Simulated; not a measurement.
# C₄H₁₀AlNO: a spread of methods and bases, part 2 of 2

Gaussian basis; the settings change from run to run. The steps go on from the part before.

## (8) RPBE/x2c-TZVPPall

Options: charge -1, multiplicity 2, atoms shaken by 0.08 Å, density fitting with def2-universal-jkfit, a grid of angular degree 47, the search for lower states set to full.

in.yaml

```yaml
crystal:
  periodic: [false, false, false]
  atoms:
    - {symbol: C, position_ang: [2.896208, -0.377469, 1.892737]}
    - {symbol: C, position_ang: [1.642257, -0.111653, 1.137543]}
    - {symbol: N, position_ang: [0.717744, 0.077507, 0.498192]}
    - {symbol: Al, position_ang: [-0.787918, 0.451921, -0.700298]}
    - {symbol: C, position_ang: [-0.341519, -0.559989, -2.388485]}
    - {symbol: C, position_ang: [-2.386225, -0.181785, 0.448217]}
    - {symbol: O, position_ang: [-0.858691, 2.215755, -0.730327]}
    - {symbol: H, position_ang: [3.640525, 0.423829, 1.451896]}
    - {symbol: H, position_ang: [2.649098, -0.141065, 2.878477]}
    - {symbol: H, position_ang: [3.095774, -1.380640, 1.819107]}
    - {symbol: H, position_ang: [-0.131793, -1.401292, -2.168087]}
    - {symbol: H, position_ang: [-1.062089, -0.523926, -3.063916]}
    - {symbol: H, position_ang: [0.604287, 0.062207, -2.592828]}
    - {symbol: H, position_ang: [-3.285785, -0.218581, -0.181991]}
    - {symbol: H, position_ang: [-2.273525, -1.381189, 0.579065]}
    - {symbol: H, position_ang: [-2.432143, 0.193212, 1.447224]}
    - {symbol: H, position_ang: [-1.342676, 2.730496, -0.049728]}
basis:
  gaussian: {orbitals: x2c-TZVPPall, fitting: {mean_field: def2-universal-jkfit}, final_grid: {core_spheres: 20, valence_spheres: 16, degree: 47}}
total_charge: -1
magnetization: {spin_polarized: true, initial_magnetization: 1}
hamiltonian: {xc: {name: RPBE}}
scf: {lower_state_search: full}
output: {forces: true}
```

Launch:

```sh
dft run in.yaml --threads 4 --pin off --events-out ev --progress --plain --max-ram 11315MiB
```

The program printed, cut to the lines that bear on the results:

```text
Functional definition: RPBE
  name "RPBE"
  cite "Hammer, Hansen & Nørskov, Phys. Rev. B 59, 7413 (1999) doi:10.1103/PhysRevB.59.7413"
  cite "Perdew, Burke & Ernzerhof, Phys. Rev. Lett. 77, 3865 (1996) doi:10.1103/PhysRevLett.77.3865"
[...]
762 factors; integrals over basis functions are off by at most 1.0e0 eV
[...]
mean field -14463.14829503 eV, -531.5108963682 hartree, gradient 8.8e-6 eV, S^2 0.751808; 15 other end points of the search recorded, 0 dependent functions left out
[...]
reference -14463.14835758 eV, -531.5108986668 hartree; 32, 31 occupied and 336, 337 virtual orbitals, 762 factors
Total energy: -14463.14835758 eV, -531.5108986668 hartree
Relativity: scalar
Atom 0 at     2.896208    -0.377469     1.892737 Å, force    -1.996935     3.818090    -2.887794 eV/Å
Atom 1 at     1.642257    -0.111653     1.137543 Å, force     4.274054    -3.165772     5.360024 eV/Å
[...]
Atom 7 at     3.640525     0.423829     1.451896 Å, force     1.120618    -0.418243     0.451325 eV/Å
Atom 8 at     2.649098    -0.141065     2.878477 Å, force     0.054116     0.559898     1.910824 eV/Å
Atom 9 at     3.095774    -1.380640     1.819107 Å, force     1.068509    -2.649009    -0.458880 eV/Å
Atom 10 at    -0.131793    -1.401292    -2.168087 Å, force     3.070300   -11.346927     2.901891 eV/Å
Atom 11 at    -1.062089    -0.523926    -3.063916 Å, force    -3.171785     0.508175    -3.617277 eV/Å
Atom 12 at     0.604287     0.062207    -2.592828 Å, force    -1.089328    -0.886926    -0.457138 eV/Å
Atom 13 at    -3.285785    -0.218581    -0.181991 Å, force    -0.555117     0.732195     0.444989 eV/Å
Atom 14 at    -2.273525    -1.381189     0.579065 Å, force     0.135331     2.020986    -0.004877 eV/Å
Atom 15 at    -2.432143     0.193212     1.447224 Å, force    -0.600243     0.624127     0.817560 eV/Å
Atom 16 at    -1.342676     2.730496    -0.049728 Å, force     0.313370    -0.612072    -0.485985 eV/Å
Dipole moment:    -0.280650    -0.213027     0.154794 e Å
```

It took 53 s on 4 threads of Arm Neoverse V1, shared host; peak memory 1 GiB.

Largest force 12.108 eV/Å, ⟨S²⟩ 0.752.

## (9) B2GP-PLYP/6-31++G**

This run has relativity set to scalar.

in.yaml

```yaml
crystal:
  periodic: [false, false, false]
  atoms:
    - {symbol: C, position_ang: [2.844757, -0.288064, 1.879833]}
    - {symbol: C, position_ang: [1.641414, -0.076086, 1.113163]}
    - {symbol: N, position_ang: [0.690207, 0.096320, 0.503125]}
    - {symbol: Al, position_ang: [-0.955598, 0.469205, -0.690573]}
    - {symbol: C, position_ang: [-0.338478, -0.405703, -2.337482]}
    - {symbol: C, position_ang: [-2.370318, -0.354533, 0.407958]}
    - {symbol: O, position_ang: [-0.884436, 2.198083, -0.737606]}
    - {symbol: H, position_ang: [3.613086, 0.415300, 1.555150]}
    - {symbol: H, position_ang: [2.639237, -0.132636, 2.939950]}
    - {symbol: H, position_ang: [3.202873, -1.307360, 1.727993]}
    - {symbol: H, position_ang: [-0.086832, -1.460752, -2.183517]}
    - {symbol: H, position_ang: [-1.111625, -0.375151, -3.112745]}
    - {symbol: H, position_ang: [0.545530, 0.088418, -2.753756]}
    - {symbol: H, position_ang: [-3.350158, -0.265379, -0.074081]}
    - {symbol: H, position_ang: [-2.195884, -1.424876, 0.564784]}
    - {symbol: H, position_ang: [-2.461856, 0.106674, 1.397608]}
    - {symbol: H, position_ang: [-1.440819, 2.716141, -0.159705]}
basis:
  gaussian: {orbitals: "6-31++G**"}
hamiltonian: {xc: {name: B2GP-PLYP}, pseudopotentials: {relativity: scalar}}
```

The command is unchanged.

The program printed, cut to the lines that bear on the results:

```text
Functional definition: B2GP-PLYP
  name "B2GP-PLYP"
  cite "Karton, Tarnopolsky, Lamère, Schatz & Martin, J. Phys. Chem. A 112, 12868 (2008) doi:10.1021/jp801805p"
  cite "Becke, Phys. Rev. A 38, 3098 (1988) doi:10.1103/PhysRevA.38.3098"
  cite "Lee, Yang & Parr, Phys. Rev. B 37, 785 (1988) doi:10.1103/PhysRevB.37.785"
[...]
1767 factors; integrals over basis functions are off by at most 1.3e-3 eV
[...]
mean field -14436.08708152 eV, -530.5164151144 hartree, gradient 7.5e-6 eV, S^2 0.000000; 0 other end points of the search recorded, 0 dependent functions left out
11 core orbitals not correlated: weight in the atoms' cores, before any rotation towards them, 1.000 or more for the frozen orbitals, at most 0.000 for the correlated occupied ones
reference -14436.08729732 eV, -530.5164230452 hartree; 20, 20 occupied and 166, 166 virtual orbitals, 1767 factors
second order -31.28619245 eV of doubles, -0.00000000 eV of singles
Total energy: -14447.35032660 eV, -530.9303317369 hartree
Relativity: scalar
```

It took 6 s on 4 threads of Arm Neoverse V1, shared host.

## (10) The runs in one table

```
              level  charge  multiplicity              geometry  functions  energy (eV)     time
   wB97X/cc-pVTZ-DK       0             1               relaxed        354   -14464.134     44 s
  HSE06/aug-cc-pVTZ       0             1               relaxed        556   -14452.077     39 s
     SPW92/def2-SVP       0             1                scaled        152   -14341.865      6 s
     r2SCAN0/STO-3G       0             1  shaken, point charge         49   -14249.264      2 s
B2PLYP/x2c-TZVPPall       0             1               relaxed        368   -14457.035     13 s
   BHLYP/def2-TZVPP       0             3               relaxed        368   -14440.545  2.8 min
  RPBE/x2c-TZVPPall      -1             2                shaken        368   -14463.148     53 s
B2GP-PLYP/6-31++G**       0             1               relaxed        197   -14447.350      6 s
```

## (11) Results

What follows sums up all 2 parts.

| quantity | value |
| --- | --- |
| runs | 8 |
| quickest | r2SCAN0/STO-3G, 2 s |
| slowest | BHLYP/def2-TZVPP, 2.8 min |
| spread of total energies, same state and geometry | 16.8 eV |

**Reading.** BHLYP/def2-TZVPP took 83 times as long as r2SCAN0/STO-3G. The jobs differ in tasks and options as well as level. The totals spread over 17 eV; they can't be compared across methods or bases. At the PBE0-D4/def2-TZVP geometry and in the same state, the sound runs without point charges leave forces up to 0.63 eV/Å (wB97X/cc-pVTZ-DK), against 3.5 eV/Å where the atoms were moved.
